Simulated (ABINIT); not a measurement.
# TeAs (Fm-3m) in ABINIT: reference runs

Aim: a first look at TeAs with PBEsol, on the cell as given.

Everything below comes from runs of ABINIT 10.8.3 (patched build). Logs are shortened: lines on timing, memory, paths and dates and some standing lists are left out, and cuts for length are marked. The log counts tension as positive stress, the text compression.

**1. Starting point**

The structure is cubic, space group Fm-3m (No. 225). The conventional cell has a = 5.935 Å, b = 5.935 Å, c = 5.935 Å, α = 90.00°, β = 90.00°, γ = 90.00°. Te (site symmetry m-3m) has 6 As at 2.97 Å as nearest neighbours. As (site symmetry m-3m) is surrounded by 6 Te at 2.97 Å.

The cell comes from a database or a generator and needn't be the stable form of this composition.

**2. Single point, PBEsol**

The input, run.abi:

```
# Pseudopotentials
pp_dirpath "./"
pseudos "Te.upf, As.upf"

# Structure
acell 3*1.0
rprim
     0.0000000000     5.6080778591     5.6080778591
     5.6080778591     0.0000000000     5.6080778591
     5.6080778591     5.6080778591     0.0000000000
ntypat 2
znucl 52 33
natom 2
typat 1 2
xred
     0.5000000000     0.5000000000     0.5000000000
     0.0000000000     0.0000000000     0.0000000000

# Plane-wave basis
ecut 42.0

# k points
kptopt 1
ngkpt 8 8 8
nshiftk 1
shiftk 0.0 0.0 0.0

# Exchange and correlation
ixc -116133

# Bands and occupations
nband 20
occopt 3
tsmear 0.05 eV

# SCF cycle
nstep 100
tolvrs 1.0e-10

# Output
iomode 3
prtwf 0
prteig 0
prtebands 0
prtden 1
prtvha 1
prtvclmb 1
prtpot 1
prtelf 1
```

Potentials or basis: PseudoDojo NC SR PBEsol v0.4.1 standard.

Run with:

```bash
abinit run.abi > log 2>&1
```

run.abo:

```text
.Version 10.8.3 of ABINIT
 Symmetries : space group Fm -3 m (#225); Bravais cF (face-center cubic)
================================================================================
 Values of the parameters that define the memory need of the present run
     intxc =       0    ionmov =       0      iscf =       7    lmnmax =       6
     lnmax =       6     mgfft =      48  mpssoang =       3    mqgrid =    3001
     natom =       2  nloc_mem =       1    nspden =       1   nspinor =       1
    nsppol =       1      nsym =      48    n1xccc =    2501    ntypat =       2
    occopt =       3   xclevel =       2
       mpw =        4611          nfft =      110592          nkpt =          29
================================================================================
================================================================================

--------------------------------------------------------------------------------
------------- Echo of variables that govern the present computation ------------
--------------------------------------------------------------------------------
 -outvars: echo values of preprocessed input variables --------
            acell      1.0000000000E+00  1.0000000000E+00  1.0000000000E+00 Bohr
              amu      1.27600000E+02  7.49215900E+01
             ecut      4.20000000E+01 Hartree
              ixc     -116133
         kptrlatt        8    0    0      0    8    0      0    0    8
          kptrlen      6.34481581E+01
            natom           2
            nband          20
            ngfft          48      48      48
             nkpt          29
            nstep         100
             nsym          48
           ntypat           2
           occopt           3
        prtebands           0
           prteig           0
           prtelf           1
           prtpot           1
         prtvclmb           1
           prtvha           1
            prtwf           0
            rprim      0.0000000000E+00  5.6080778591E+00  5.6080778591E+00
                       5.6080778591E+00  0.0000000000E+00  5.6080778591E+00
                       5.6080778591E+00  5.6080778591E+00  0.0000000000E+00
          spgroup         225
           tolvrs      1.00000000E-10
           tsmear      1.83746611E-03 Hartree
            typat      1  2
           xangst      2.9676669980E+00  2.9676669980E+00  2.9676669980E+00
                       0.0000000000E+00  0.0000000000E+00  0.0000000000E+00
            xcart      5.6080778591E+00  5.6080778591E+00  5.6080778591E+00
                       0.0000000000E+00  0.0000000000E+00  0.0000000000E+00
             xred      5.0000000000E-01  5.0000000000E-01  5.0000000000E-01
                       0.0000000000E+00  0.0000000000E+00  0.0000000000E+00
            znucl       52.00000   33.00000

================================================================================

 chkinp: Checking input parameters for consistency.

================================================================================
== DATASET  1 ==================================================================

--- !DatasetInfo
iteration_state: {dtset: 1, }
dimensions: {natom: 2, nkpt: 29, mband: 20, nsppol: 1, nspinor: 1, nspden: 1, mpw: 4611, }
cutoff_energies: {ecut:  42.0, pawecutdg:  -1.0, }
electrons: {nelect:   3.10000000E+01, charge:   0.00000000E+00, occopt:   3.00000000E+00, tsmear:   1.83746611E-03, }
meta: {optdriver: 0, ionmov: 0, optcell: 0, iscf: 7, paral_kgb: 0, }
...

 Real(R)+Recip(G) space primitive vectors, cartesian coordinates (Bohr,Bohr^-1):
 R(1)=  0.0000000  5.6080779  5.6080779  G(1)= -0.0891571  0.0891571  0.0891571
 R(2)=  5.6080779  0.0000000  5.6080779  G(2)=  0.0891571 -0.0891571  0.0891571
 R(3)=  5.6080779  5.6080779  0.0000000  G(3)=  0.0891571  0.0891571 -0.0891571
 Unit cell volume ucvol=  3.5275412E+02 bohr^3
 Angles (23,13,12)=  6.00000000E+01  6.00000000E+01  6.00000000E+01 degrees

 getcut: wavevector=  0.0000  0.0000  0.0000  ngfft=  48  48  48
         ecut(hartree)=     42.000   => boxcut(ratio)=   2.07454

--- Pseudopotential description ------------------------------------------------
- pspini: atom type   1  psp file is ./Te.upf
12 -116133 2 -1 1294                          pspcod,pspxc,lmax,lloc,mmax
     nproj     2     2     2

- pspini: atom type   2  psp file is ./As.upf
12 -116133 2 -1 1342                          pspcod,pspxc,lmax,lloc,mmax
     nproj     2     2     2

   2.03416882E+03                                ecore*ucvol(ha*bohr**3)
--------------------------------------------------------------------------------

================================================================================

--- !BeginCycle
iteration_state: {dtset: 1, }
solver: {iscf: 7, nstep: 100, nline: 4, wfoptalg: 0, }
tolerances: {tolvrs: 1.00E-10, }
...

     iter   Etot(hartree)      deltaE(h)  residm     vres2
 ETOT  1  -208.76830389144    -2.088E+02 1.846E+00 1.316E+02
 ETOT  2  -210.56956949336    -1.801E+00 4.045E-02 3.112E+02
 ETOT  3  -210.59967146969    -3.010E-02 6.794E-03 5.188E+01
 ETOT  4  -210.60495450971    -5.283E-03 1.469E-02 1.363E+01
 ETOT  5  -210.60645780885    -1.503E-03 4.230E-03 1.067E+00
 ETOT  6  -210.60658599235    -1.282E-04 2.216E-03 2.218E-03
 ETOT  7  -210.60658612419    -1.318E-07 6.049E-04 1.527E-03
 ETOT  8  -210.60658630697    -1.828E-07 5.299E-04 3.751E-06
 ETOT  9  -210.60658630752    -5.512E-10 3.003E-04 1.356E-07
 ETOT 10  -210.60658630753    -7.788E-12 2.533E-04 8.567E-10
 ETOT 11  -210.60658630755    -2.694E-11 2.907E-04 2.810E-12

 At SCF step   11       vres2   =  2.81E-12 < tolvrs=  1.00E-10 =>converged.

 Compute ELF
--------------------------------------------------------------------------------

 Compute kinetic energy density

 Compute gradient of the electron density
 Electron Localization Function (ELF) [min:0;max:1]
)     Maximum=    6.0710E-01  at reduced coord.    0.1875    0.8125    0.8125
)     Minimum=    0.0000E+00  at reduced coord.    0.0000    0.0000    0.0000
   Integrated=    1.1524E+02

--------------------------------------------------------------------------------
 End of ELF section

 Cartesian components of stress tensor (hartree/bohr^3)
  sigma(1 1)=  9.12822925E-05  sigma(3 2)=  0.00000000E+00
  sigma(2 2)=  9.12822925E-05  sigma(3 1)=  0.00000000E+00
  sigma(3 3)=  9.12822925E-05  sigma(2 1)=  0.00000000E+00

--- !ResultsGS
iteration_state: {dtset: 1, }
comment   : Summary of ground state results
lattice_vectors:
- [  0.0000000,   5.6080779,   5.6080779, ]
- [  5.6080779,   0.0000000,   5.6080779, ]
- [  5.6080779,   5.6080779,   0.0000000, ]
lattice_lengths: [   7.93102,    7.93102,    7.93102, ]
lattice_angles: [ 60.000,  60.000,  60.000, ] # degrees, (23, 13, 12)
lattice_volume:   3.5275412E+02
convergence: {deltae: -2.694E-11, res2:  2.810E-12, residm:  2.907E-04, diffor: null, }
etotal    :  -2.10606586E+02
entropy   :   0.00000000E+00
fermie    :   2.00188735E-01
cartesian_stress_tensor: # hartree/bohr^3
- [  9.12822925E-05,   0.00000000E+00,   0.00000000E+00, ]
- [  0.00000000E+00,   9.12822925E-05,   0.00000000E+00, ]
- [  0.00000000E+00,   0.00000000E+00,   9.12822925E-05, ]
pressure_GPa:  -2.6856E+00
xred      :
- [  5.0000E-01,   5.0000E-01,   5.0000E-01, Te]
- [  0.0000E+00,   0.0000E+00,   0.0000E+00, As]
cartesian_forces: # hartree/bohr
- [ -0.00000000E+00,  -0.00000000E+00,  -0.00000000E+00, ]
- [ -0.00000000E+00,  -0.00000000E+00,  -0.00000000E+00, ]
force_length_stats: {min:   0.00000000E+00, max:   0.00000000E+00, mean:   0.00000000E+00, }
...

 Integrated electronic density in atomic spheres:
 ------------------------------------------------
 Atom  Sphere_radius  Integrated_density
    1        2.00000         11.88873080
    2        2.00000         12.21585834
================================================================================

 ----iterations are completed or convergence reached----

 Mean square residual over all n,k,spin=   96.445E-08; max=  29.066E-05
 reduced coordinates (array xred) for    2 atoms
       0.500000000000      0.500000000000      0.500000000000
       0.000000000000      0.000000000000      0.000000000000
 rms dE/dt=  0.0000E+00; max dE/dt=  0.0000E+00; dE/dt below (all hartree)
    1       0.000000000000      0.000000000000      0.000000000000
    2       0.000000000000      0.000000000000      0.000000000000

 cartesian coordinates (angstrom) at end:
    1      2.96766699799211     2.96766699799210     2.96766699799211
    2      0.00000000000000     0.00000000000000     0.00000000000000

 cartesian forces (hartree/bohr) at end:
    1     -0.00000000000000    -0.00000000000000    -0.00000000000000
    2     -0.00000000000000    -0.00000000000000    -0.00000000000000
 frms,max,avg= 0.0000000E+00 0.0000000E+00   0.000E+00  0.000E+00  0.000E+00 h/b

 cartesian forces (eV/Angstrom) at end:
    1     -0.00000000000000    -0.00000000000000    -0.00000000000000
    2     -0.00000000000000    -0.00000000000000    -0.00000000000000
 frms,max,avg= 0.0000000E+00 0.0000000E+00   0.000E+00  0.000E+00  0.000E+00 e/A
 length scales=  1.000000000000  1.000000000000  1.000000000000 bohr
              =  0.529177210544  0.529177210544  0.529177210544 angstroms
 Fermi (or HOMO) energy (hartree) =   0.20019   Average Vxc (hartree)=  -0.39178
 Eigenvalues (hartree) for nkpt=  29  k points:
 kpt#   1, nband= 20, wtk=  0.00195, kpt=  0.0000  0.0000  0.0000 (reduced coord)
  -1.17199   -1.17199   -1.17199   -1.17187   -1.17187   -1.12285   -1.12285   -1.12285
  -1.12271   -1.12271   -0.32001   -0.05688    0.10853    0.10853    0.10853    0.28817
   0.28817    0.28817    0.38510    0.38510
      occupation numbers for kpt#   1
   2.00000    2.00000    2.00000    2.00000    2.00000    2.00000    2.00000    2.00000
   2.00000    2.00000    2.00000    2.00000    2.00000    2.00000    2.00000    0.00000
   0.00000    0.00000    0.00000    0.00000
 prteigrs : prtvol=0 or 1, do not print more k-points.

--- !EnergyTerms
iteration_state     : {dtset: 1, }
comment             : Components of total free energy in Hartree
kinetic             :  1.33073405427078E+02
hartree             :  5.46756364425512E+01
xc                  : -4.78634499565804E+01
Ewald energy        : -1.21627699852110E+02
psp_core            :  5.76653449265092E+00
local_psp           : -1.52691418172674E+02
non_local_psp       : -8.19392944884261E+01
internal            : -2.10606286107511E+02
'-kT*entropy'       : -3.00200041501555E-04
total_energy        : -2.10606586307552E+02
total_energy_eV     : -5.73089716596233E+03
band_energy         : -2.31406803725404E+01
...

 Cartesian components of stress tensor (hartree/bohr^3)
  sigma(1 1)=  9.12822925E-05  sigma(3 2)=  0.00000000E+00
  sigma(2 2)=  9.12822925E-05  sigma(3 1)=  0.00000000E+00
  sigma(3 3)=  9.12822925E-05  sigma(2 1)=  0.00000000E+00

-Cartesian components of stress tensor (GPa)         [Pressure= -2.6856E+00 GPa]
- sigma(1 1)=  2.68561777E+00  sigma(3 2)=  0.00000000E+00
- sigma(2 2)=  2.68561777E+00  sigma(3 1)=  0.00000000E+00
- sigma(3 3)=  2.68561777E+00  sigma(2 1)=  0.00000000E+00

== END DATASET(S) ==============================================================
================================================================================

 -outvars: echo values of variables after computation  --------
            acell      1.0000000000E+00  1.0000000000E+00  1.0000000000E+00 Bohr
           etotal     -2.1060658631E+02
            fcart     -0.0000000000E+00 -0.0000000000E+00 -0.0000000000E+00
                      -0.0000000000E+00 -0.0000000000E+00 -0.0000000000E+00
            rprim      0.0000000000E+00  5.6080778591E+00  5.6080778591E+00
                       5.6080778591E+00  0.0000000000E+00  5.6080778591E+00
                       5.6080778591E+00  5.6080778591E+00  0.0000000000E+00
           strten      9.1282292526E-05  9.1282292526E-05  9.1282292526E-05
                       0.0000000000E+00  0.0000000000E+00  0.0000000000E+00
           xangst      2.9676669980E+00  2.9676669980E+00  2.9676669980E+00
                       0.0000000000E+00  0.0000000000E+00  0.0000000000E+00
             xred      5.0000000000E-01  5.0000000000E-01  5.0000000000E-01
                       0.0000000000E+00  0.0000000000E+00  0.0000000000E+00
 Calculation completed.
```

Wall time 85 s (1 thread of Arm Neoverse V2, shared host); peak memory 0.12 GiB.

What came out:

- Free energy: -5730.8972 eV
- Pressure: -2.7 GPa
- Band gap on the k mesh: none (metal or under the smearing width)
- Valence electrons inside the program's atomic spheres: Te 11.89; As 12.22

Spin-orbit coupling is left out, which matters for the levels of Te.
